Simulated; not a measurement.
# C₂H₂Se: trial inputs and their diagnosis

3 inputs were typed for C₂H₂Se. Each is run as it stands; the log then has to tell whether the result can be used.

Computed with an electronic-structure code, Gaussian basis. Level: the settings change from run to run.

### Step 1. The relaxed structure

The structure was relaxed beforehand with PBE0-D4 in a triple-zeta def2 set.

SMILES `C=C=[Se]`, 5 atoms, charge 0, spin multiplicity 1.

Atoms are counted from 1 here; the program's logs count them from 0.

Bond lengths: C1–C2 1.301 Å, C1–H4 1.085 Å, C1–H5 1.085 Å, C2–Se3 1.694 Å. Angles: C2–C1–H4 120.7°, C2–C1–H5 120.7°, H4–C1–H5 118.5°, C1–C2–Se3 180.0°.

### Step 2. Try 1

The input, in.yaml:

```yaml
crystal:
  periodic: [false, false, false]
  atoms:
    - {symbol: C, position_ang: [0.453566, -0.441205, -0.174151]}
    - {symbol: C, position_ang: [-0.451787, 0.429217, 0.164298]}
    - {symbol: Se, position_ang: [-1.631135, 1.563054, 0.605228]}
    - {symbol: H, position_ang: [1.321387, -0.142397, -0.752694]}
    - {symbol: H, position_ang: [0.357870, -1.482270, 0.115919]}
basis:
  gaussian: {orbitals: STO-3G}
magnetization: {spin_polarized: true, initial_magnetization: 2}
hamiltonian: {xc: {name: PBE0}, dispersion: rvv10}
accuracy: high
output: {forces: true}
```

Started as:

```sh
$ dft run in.yaml --threads 2 --pin off --events-out ev --progress --plain --max-ram 4352MiB
```

Standard output:

```text
Error: inconsistent input (hamiltonian.dispersion, hamiltonian.xc): `dispersion: rvv10` has no transferable b for PBE exchange — Sabatini et al. (2013) fitted b=6.3 to rPW86, and the PBE refits of Peng & Perdew (2017) are task-dependent (b=6.6 S22 / b=10.0 layered). Use `xc: {exchange: rpw86, correlation: pbe}` for the original rVV10 or `xc: r2scan` for the r²SCAN+rVV10 pairing
```

It took 0.05 s on 2 threads of Arm Neoverse V1, shared host.

**Diagnosis.** Refused before any calculation. The dispersion term doesn't go with the functional. It also asks for charge 0 and multiplicity 3, another species or state than the molecule above. Fix: leave the dispersion key out, or pick one that has parameters for this functional, and set charge and spin to those of the species named.

### Step 3. Try 2

The input, in.yaml:

```yaml
crystal:
  periodic: [false, false, false]
  atoms:
    - {symbol: C, position_ang: [0.795501, -0.872478, -0.356040]}
    - {symbol: C, position_ang: [-0.803733, 0.854536, 0.275165]}
    - {symbol: Se, position_ang: [-3.003548, 2.978577, 1.152749]}
    - {symbol: H, position_ang: [2.549288, -0.314099, -1.359894]}
    - {symbol: H, position_ang: [0.738309, -2.781444, 0.251549]}
basis:
  gaussian: {orbitals: pcseg-2, nuclear_model: gaussian}
hamiltonian: {xc: {name: HSE06}, dispersion: d4}
scf: {lower_state_search: off}
output: {forces: true}
```

The command is unchanged.

Standard output, cut to the lines that bear on the results:

```text
Functional definition: HSE06
  name "HSE06"
  cite "Heyd, Scuseria & Ernzerhof, J. Chem. Phys. 118, 8207 (2003) doi:10.1063/1.1564060"
  cite "Krukau, Vydrov, Izmaylov & Scuseria, J. Chem. Phys. 125, 224106 (2006) doi:10.1063/1.2404663"
  cite "Heyd & Scuseria, J. Chem. Phys. 120, 7274 (2004) doi:10.1063/1.1668634"
  cite "Ernzerhof & Perdew, J. Chem. Phys. 109, 3313 (1998) doi:10.1063/1.476928"
  cite "Perdew, Burke & Ernzerhof, Phys. Rev. Lett. 77, 3865 (1996) doi:10.1103/PhysRevLett.77.3865"
  parent pbe
[...]
  # The whole range is PBE's own exchange, as in plane waves. The composition of these papers is wPBEh.
[...]
825 factors; their error is unknown
59 factors; integrals over basis functions are off by at most 3.4e-6 eV
[...]
mean field -67425.39691760 eV, -2477.8376341462 hartree, gradient 1.7e-6 eV, S^2 0.000000; 0 other end points of the search recorded, 0 dependent functions left out
[...]
reference -67425.39696885 eV, -2477.8376360296 hartree; 24, 24 occupied and 107, 107 virtual orbitals, 825 factors
Total energy: -67425.45286796 eV, -2477.8396902839 hartree
Atom 0 at     0.795501    -0.872478    -0.356040 Å, force     0.531165    -0.597136    -0.130043 eV/Å
Atom 1 at    -0.803733     0.854536     0.275165 Å, force     0.190724    -0.145359     0.129345 eV/Å
Atom 2 at    -3.003548     2.978577     1.152749 Å, force     1.333736    -1.351273    -0.575916 eV/Å
Atom 3 at     2.549288    -0.314099    -1.359894 Å, force    -2.372639    -0.944571     1.523490 eV/Å
Atom 4 at     0.738309    -2.781444     0.251549 Å, force     0.317014     3.038339    -0.946876 eV/Å
Dipole moment:     0.325368    -0.331453    -0.116840 e Å
Checks for a lower state left out: stability, starts, cluster_reference, orbital_swaps, neighbouring_geometries, increment
```

Run time: 2.4 s. Hardware: 2 threads of Arm Neoverse V1, shared host.

What is wrong: It ended without an error, which proves nothing about the input. The coordinates are in bohr but typed as ångström. The shortest distance is 2.00 Å (C1–H5), against 1.08 Å in the relaxed molecule. Its energy is no property of the relaxed molecule. Fix: take the coordinates from the file in ångström.

### Step 4. Try 3

The input, in.yaml:

```yaml
crystal:
  periodic: [false, false, false]
  atoms:
    - {symbol: C, position_ang: [0.345074, -0.259955, -0.407842]}
    - {symbol: C, position_ang: [-0.427523, 0.449951, 0.590100]}
    - {symbol: Se, position_ang: [-1.597851, 1.928521, 0.643686]}
    - {symbol: H, position_ang: [1.217610, -0.041761, -0.785177]}
    - {symbol: H, position_ang: [0.378352, -1.842731, -0.173083]}
basis:
  gaussian: {orbitals: aug-cc-pVTZ}
hamiltonian: {xc: {name: PBE}}
scf: {lower_state_search: off}
relax: {f_tol: 0.0001, max_steps: 2}
```

Same command.

Standard output:

```text
Functional definition: PBE
  name "PBE"
  cite "Perdew, Burke & Ernzerhof, Phys. Rev. Lett. 77, 3865 (1996) doi:10.1103/PhysRevLett.77.3865"
  parent pbe
  parameter kappa = 0.804
  parameter beta = 0.06672455060314922
  exchange = pbe_x(kappa = kappa, mu = beta*pi^2/3)
  correlation = pbe_c(beta = beta)
these checks for a lower state are left out or cut short: stability, starts, cluster_reference, orbital_swaps, neighbouring_geometries, increment
957 factors; their error is unknown
mean field evaluation 1: about -67406.4577 eV, gradient 1.1e2 eV
mean field evaluation 2: about -67045.6133 eV, gradient 2.4e2 eV
mean field evaluation 4: about -67437.0134 eV, gradient 2.6e1 eV
mean field evaluation 8: about -67440.5615 eV, gradient 1.2e0 eV
mean field evaluation 16: about -67440.5475 eV, gradient 1.5e-3 eV
mean field -67440.54746295 eV, -2478.3944064187 hartree, gradient 5.2e-6 eV, S^2 0.000000; 0 other end points of the search recorded, 0 dependent functions left out
the calculation of the forces begins
reference -67440.54752142 eV, -2478.3944085671 hartree; 24, 24 occupied and 173, 173 virtual orbitals, 957 factors
relax step   1: F+E_penalty+E_count = -67440.54746295 eV  Δ(F+E_penalty+E_count) = +0.000e0 eV  max|allowed force component| = 7.225e0 eV/Å  Δτ_max = 0.0000 Å  (21 SCF iters, accepted)
these checks for a lower state are left out or cut short: stability, starts, cluster_reference, orbital_swaps, neighbouring_geometries, increment
957 factors; their error is unknown
mean field evaluation 32: about -67442.9788 eV, gradient 2.7e-6 eV
mean field -67442.97875241 eV, -2478.4837546581 hartree, gradient 2.7e-6 eV, S^2 0.000000; 0 other end points of the search recorded, 0 dependent functions left out
the calculation of the forces begins
reference -67442.97880841 eV, -2478.4837567161 hartree; 24, 24 occupied and 173, 173 virtual orbitals, 957 factors
relax step   2: F+E_penalty+E_count = -67442.97875241 eV  Δ(F+E_penalty+E_count) = -2.431e0 eV  max|allowed force component| = 3.539e0 eV/Å  Δτ_max = 0.1949 Å  (27 SCF iters, accepted)
Error: geometry relaxation did not converge after 2 steps: max|allowed force component| = 3.54e0 eV/Å (threshold 1.0e-4). Raise `relax.max_steps` over both its present limit and 2, loosen `relax.f_tol`, or start from a geometry closer to equilibrium. Where this run's directory can be resumed (`checkpoint.write`), a resume goes on for up to `relax.max_steps` more
```

Run time: 4.1 s. Hardware: 2 threads of Arm Neoverse V1, shared host.

Diagnosis: The run did not converge. The relaxation is allowed too few steps for its threshold. The start was also shaken off the relaxed geometry, so there is far to go. Its coordinates are also moved off the relaxed structure. Fix: raise relax.max_steps.

### Step 5. How the tries ended

| try | level | ended | cause | time |
| --- | --- | --- | --- | --- |
| 1 | PBE0/STO-3G | refused | the dispersion term doesn't go with the functional | 0.05 s |
| 2 | HSE06/pcseg-2 | converged | the coordinates are in bohr but typed as ångström | 2.4 s |
| 3 | PBE/aug-cc-pVTZ | not converged | the relaxation is allowed too few steps for its threshold | 4.1 s |

In words: 1 refused, 1 converged, 1 not converged. A refusal costs next to no computing time. The dangerous case is the input that converges on a wrong geometry, charge, spin, basis or grid: often only a look at the input shows it.
